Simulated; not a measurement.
## Nudged elastic band run: Al5O8, charge +1

Input file:

```yaml
crystal:
  lattice:
    - [-4.7154, -2.722437, 4.283667]
    - [4.7154, -2.722437, 4.283667]
    - [0.0, 5.444875, 4.283667]
  atoms:
    - { symbol: Al, position: [0.34453323, 0.34953782, 0.36138144] }
    - { symbol: Al, position: [0.14658302, 0.14317236, 0.15352911] }
    - { symbol: Al, position: [0.64832127, 0.64671395, 0.64968564] }
    - { symbol: Al, position: [0.84967974, 0.85283364, 0.8548112] }
    - { symbol: O, position: [0.59374941, 0.40404212, 0.75058735] }
    - { symbol: O, position: [0.74731631, 0.59831264, 0.40284186] }
    - { symbol: O, position: [0.40598069, 0.75387419, 0.59656234] }
    - { symbol: O, position: [0.40171838, 0.59579608, 0.25027874] }
    - { symbol: O, position: [0.25601306, 0.42127246, 0.59552689] }
    - { symbol: O, position: [0.5930047, 0.25034811, 0.40159604] }
    - { symbol: Al, position: [0.85067035, 0.85162046, 0.35133685] }
    - { symbol: Al, position: [0.64529166, 0.64621136, 0.1460175] }
    - { symbol: Al, position: [0.33721103, 0.33822037, 0.83802917] }
    - { symbol: O, position: [0.0960348, 0.88971919, 0.76371685] }
    - { symbol: O, position: [0.26344902, 0.09714714, 0.38936619] }
    - { symbol: O, position: [0.8887391, 0.2642337, 0.59668631] }
    - { symbol: O, position: [0.90207636, 0.09747389, 0.25444944] }
    - { symbol: O, position: [0.75381689, 0.90295241, 0.59727008] }
    - { symbol: O, position: [0.09657001, 0.75488397, 0.40261566] }
    - { symbol: Al, position: [0.86069135, 0.34526694, 0.84920605] }
    - { symbol: Al, position: [0.65276761, 0.14756432, 0.64277966] }
    - { symbol: Al, position: [0.14901771, 0.64924678, 0.14660245] }
    - { symbol: Al, position: [0.3541263, 0.85070176, 0.3525202] }
    - { symbol: O, position: [0.09590426, 0.40694235, 0.253821] }
    - { symbol: O, position: [0.24980678, 0.59472884, 0.90385405] }
    - { symbol: O, position: [0.90223331, 0.74821228, 0.09794946] }
    - { symbol: O, position: [0.90097919, 0.5938264, 0.75009386] }
    - { symbol: O, position: [0.74958977, 0.40269826, 0.09559403] }
    - { symbol: O, position: [0.09473392, 0.25672346, 0.92092268] }
    - { symbol: Al, position: [0.34838086, 0.86159974, 0.84504944] }
    - { symbol: Al, position: [0.14212311, 0.65379096, 0.6472063] }
    - { symbol: Al, position: [0.64583819, 0.14975223, 0.14900084] }
    - { symbol: Al, position: [0.85186873, 0.35519332, 0.35032411] }
    - { symbol: O, position: [0.59741269, 0.90298631, 0.24793632] }
    - { symbol: O, position: [0.75294541, 0.09681795, 0.90663103] }
    - { symbol: O, position: [0.40323845, 0.25085682, 0.0943382] }
    - { symbol: O, position: [0.42017098, 0.09571102, 0.75656306] }
    - { symbol: O, position: [0.24944405, 0.90192459, 0.09363624] }
    - { symbol: O, position: [0.59486018, 0.7504782, 0.90242807] }
total_charge: 1
basis:
  ecutwfc: 420.0
kpoints:
  mp_grid: { grid: [2, 2, 2] }
hamiltonian:
  xc: pbe
  dispersion: d3bj
  pseudopotentials: { kind: paw, paw: { folder: soft_1 } }
scf:
  occupations: { method: fermi_dirac, width: 0.05 }
  lower_state_search: "off"
neb:
  images: 3
  f_tol: 0.05
  initial_path: linear
  max_iterations: 58
  optimiser: fire
  spring: 10.0
  final_atoms:
    - { symbol: Al, position: [0.35736849, 0.35311638, 0.346746] }
    - { symbol: Al, position: [0.15112572, 0.15529232, 0.13897029] }
    - { symbol: Al, position: [0.64771985, 0.64991935, 0.6455057] }
    - { symbol: Al, position: [0.85377958, 0.85134173, 0.8506473] }
    - { symbol: O, position: [0.61090747, 0.40354262, 0.73646216] }
    - { symbol: O, position: [0.75225592, 0.59742484, 0.40230065] }
    - { symbol: O, position: [0.4037024, 0.74654159, 0.59361837] }
    - { symbol: O, position: [0.40299595, 0.59768512, 0.24577678] }
    - { symbol: O, position: [0.24363302, 0.40484465, 0.57934659] }
    - { symbol: O, position: [0.59859197, 0.25025822, 0.40671457] }
    - { symbol: Al, position: [0.85423554, 0.85423554, 0.35423546] }
    - { symbol: Al, position: [0.64885224, 0.64885224, 0.14885219] }
    - { symbol: Al, position: [0.16237324, 0.16237324, 0.66237322] }
    - { symbol: O, position: [0.09640535, 0.90582996, 0.74956903] }
    - { symbol: O, position: [0.24956907, 0.09640533, 0.40582994] }
    - { symbol: O, position: [0.90582997, 0.24956909, 0.59640529] }
    - { symbol: O, position: [0.90474281, 0.09784541, 0.25000937] }
    - { symbol: O, position: [0.75000942, 0.90474283, 0.59784533] }
    - { symbol: O, position: [0.0978454, 0.7500094, 0.40474278] }
    - { symbol: Al, position: [0.84674603, 0.3573685, 0.85311633] }
    - { symbol: Al, position: [0.6389703, 0.15112573, 0.65529229] }
    - { symbol: Al, position: [0.14550576, 0.64771984, 0.14991931] }
    - { symbol: Al, position: [0.35064738, 0.85377957, 0.35134167] }
    - { symbol: O, position: [0.09361842, 0.40370239, 0.24654156] }
    - { symbol: O, position: [0.2364622, 0.61090746, 0.90354257] }
    - { symbol: O, position: [0.90230071, 0.75225594, 0.09742478] }
    - { symbol: O, position: [0.90671461, 0.59859199, 0.75025816] }
    - { symbol: O, position: [0.74577682, 0.40299596, 0.09768508] }
    - { symbol: O, position: [0.07934661, 0.24363301, 0.90484461] }
    - { symbol: Al, position: [0.35311639, 0.84674603, 0.85736843] }
    - { symbol: Al, position: [0.15529233, 0.6389703, 0.65112569] }
    - { symbol: Al, position: [0.64991934, 0.14550576, 0.14771982] }
    - { symbol: Al, position: [0.85134172, 0.35064738, 0.35377953] }
    - { symbol: O, position: [0.59742485, 0.90230071, 0.25225587] }
    - { symbol: O, position: [0.74654157, 0.09361842, 0.90370235] }
    - { symbol: O, position: [0.40354262, 0.23646221, 0.11090744] }
    - { symbol: O, position: [0.40484464, 0.07934662, 0.74363299] }
    - { symbol: O, position: [0.25025824, 0.90671461, 0.09859194] }
    - { symbol: O, position: [0.59768513, 0.74577682, 0.90299588] }
  order_check: true
```

Command:

```bash
$ dft run input.yaml --threads 2 --pin off --max-ram 5120MiB --backend cpu --events-out ev --progress --plain --runs-dir out
```

Output, in part (warnings, iteration lines):

```
NEB end point (image 0): max|allowed force component| = 1.756e-2 eV/Å (the criterion of neb.relax_end_points is 1.000e-2)
NEB end point (image 4): max|allowed force component| = 1.242e-2 eV/Å (the criterion of neb.relax_end_points is 1.000e-2)
NEB iter   1: max|band force component| = 6.690e0 eV/Å  barrier→ = 3.3852 eV  barrier← = 3.3853 eV  Δτ_max = 0.0965 Å  (64 SCF iters)
NEB iter   2: max|band force component| = 1.265e0 eV/Å  barrier→ = 2.2166 eV  barrier← = 2.2167 eV  Δτ_max = 0.1065 Å  (28 SCF iters)
NEB iter   3: max|band force component| = 2.710e0 eV/Å  barrier→ = 2.3235 eV  barrier← = 2.3236 eV  Δτ_max = 0.0098 Å  (27 SCF iters)
NEB iter   4: max|band force component| = 2.331e0 eV/Å  barrier→ = 2.2191 eV  barrier← = 2.2192 eV  Δτ_max = 0.0182 Å  (19 SCF iters)
NEB iter   5: max|band force component| = 1.598e0 eV/Å  barrier→ = 2.0682 eV  barrier← = 2.0683 eV  Δτ_max = 0.0239 Å  (22 SCF iters)
NEB iter   6: max|band force component| = 5.794e-1 eV/Å  barrier→ = 1.9547 eV  barrier← = 1.9548 eV  Δτ_max = 0.0252 Å  (22 SCF iters)
NEB iter   7: max|band force component| = 5.743e-1 eV/Å  barrier→ = 1.9374 eV  barrier← = 1.9375 eV  Δτ_max = 0.0005 Å  (22 SCF iters)
NEB iter   8: max|band force component| = 5.497e-1 eV/Å  barrier→ = 1.9352 eV  barrier← = 1.9353 eV  Δτ_max = 0.0010 Å  (18 SCF iters)
NEB iter   9: max|band force component| = 5.016e-1 eV/Å  barrier→ = 1.9312 eV  barrier← = 1.9313 eV  Δτ_max = 0.0015 Å  (18 SCF iters)
NEB iter  10: max|band force component| = 4.326e-1 eV/Å  barrier→ = 1.9257 eV  barrier← = 1.9258 eV  CI = image 2  Δτ_max = 0.0018 Å  (18 SCF iters)
NEB iter  11: max|band force component| = 3.464e-1 eV/Å  barrier→ = 1.9195 eV  barrier← = 1.9196 eV  CI = image 2  Δτ_max = 0.0021 Å  (18 SCF iters)
NEB iter  12: max|band force component| = 2.476e-1 eV/Å  barrier→ = 1.9131 eV  barrier← = 1.9132 eV  CI = image 2  Δτ_max = 0.0023 Å  (19 SCF iters)
NEB iter  13: max|band force component| = 1.460e-1 eV/Å  barrier→ = 1.9072 eV  barrier← = 1.9073 eV  CI = image 2  Δτ_max = 0.0025 Å  (19 SCF iters)
NEB iter  14: max|band force component| = 1.386e-1 eV/Å  barrier→ = 1.9015 eV  barrier← = 1.9016 eV  CI = image 2  Δτ_max = 0.0026 Å  (19 SCF iters)
NEB iter  15: max|band force component| = 1.350e-1 eV/Å  barrier→ = 1.8965 eV  barrier← = 1.8966 eV  CI = image 2  Δτ_max = 0.0025 Å  (19 SCF iters)
NEB iter  16: max|band force component| = 1.860e-1 eV/Å  barrier→ = 1.8920 eV  barrier← = 1.8921 eV  CI = image 2  Δτ_max = 0.0030 Å  (20 SCF iters)
NEB iter  17: max|band force component| = 2.497e-1 eV/Å  barrier→ = 1.8872 eV  barrier← = 1.8874 eV  CI = image 2  Δτ_max = 0.0036 Å  (21 SCF iters)
NEB iter  18: max|band force component| = 2.602e-1 eV/Å  barrier→ = 1.8814 eV  barrier← = 1.8815 eV  CI = image 2  Δτ_max = 0.0042 Å  (21 SCF iters)
NEB iter  19: max|band force component| = 2.042e-1 eV/Å  barrier→ = 1.8743 eV  barrier← = 1.8745 eV  CI = image 2  Δτ_max = 0.0049 Å  (21 SCF iters)
NEB iter  20: max|band force component| = 9.732e-2 eV/Å  barrier→ = 1.8676 eV  barrier← = 1.8677 eV  CI = image 2  Δτ_max = 0.0057 Å  (22 SCF iters)
NEB iter  21: max|band force component| = 8.691e-2 eV/Å  barrier→ = 1.8644 eV  barrier← = 1.8645 eV  CI = image 2  Δτ_max = 0.0066 Å  (21 SCF iters)
NEB iter  22: max|band force component| = 2.010e-1 eV/Å  barrier→ = 1.8657 eV  barrier← = 1.8659 eV  CI = image 2  Δτ_max = 0.0003 Å  (22 SCF iters)
NEB iter  23: max|band force component| = 1.889e-1 eV/Å  barrier→ = 1.8655 eV  barrier← = 1.8656 eV  CI = image 2  Δτ_max = 0.0005 Å  (18 SCF iters)
NEB iter  24: max|band force component| = 1.656e-1 eV/Å  barrier→ = 1.8651 eV  barrier← = 1.8652 eV  CI = image 2  Δτ_max = 0.0007 Å  (18 SCF iters)
NEB iter  25: max|band force component| = 1.324e-1 eV/Å  barrier→ = 1.8645 eV  barrier← = 1.8646 eV  CI = image 2  Δτ_max = 0.0009 Å  (18 SCF iters)
NEB iter  26: max|band force component| = 9.161e-2 eV/Å  barrier→ = 1.8640 eV  barrier← = 1.8641 eV  CI = image 2  Δτ_max = 0.0009 Å  (18 SCF iters)
NEB iter  27: max|band force component| = 4.598e-2 eV/Å  barrier→ = 1.8636 eV  barrier← = 1.8637 eV  CI = image 2  Δτ_max = 0.0000 Å  (328 SCF iters)
```

It converged. By the program's own check the climbing image is a first-order saddle point (lowest curvatures found: -6.23 and 2.67 eV/Å²). Limits of this set-up: coarse k mesh, no spin, though dangling bonds at a vacancy may carry it, a small cell, in which the defect meets its images, charged cell in a uniform background, uncorrected.

Final band (atoms are numbered from 1 in the order of the input):

```tsv
image	path coordinate (Å)	energy (eV)	O5–Al13 (Å)	Al13–O25 (Å)	Al13–O36 (Å)
0	0.00	0.00	1.91	1.91	1.91
1	0.62	0.89	2.24	2.24	2.24
2	1.24	1.86	2.74	2.74	2.74
3	1.86	0.89	3.25	3.25	3.25
4	2.48	0.00	3.72	3.72	3.72
```

The run took 23 min on 2 threads of Arm Neoverse V1 (shared host), peak memory 1.6 GiB.
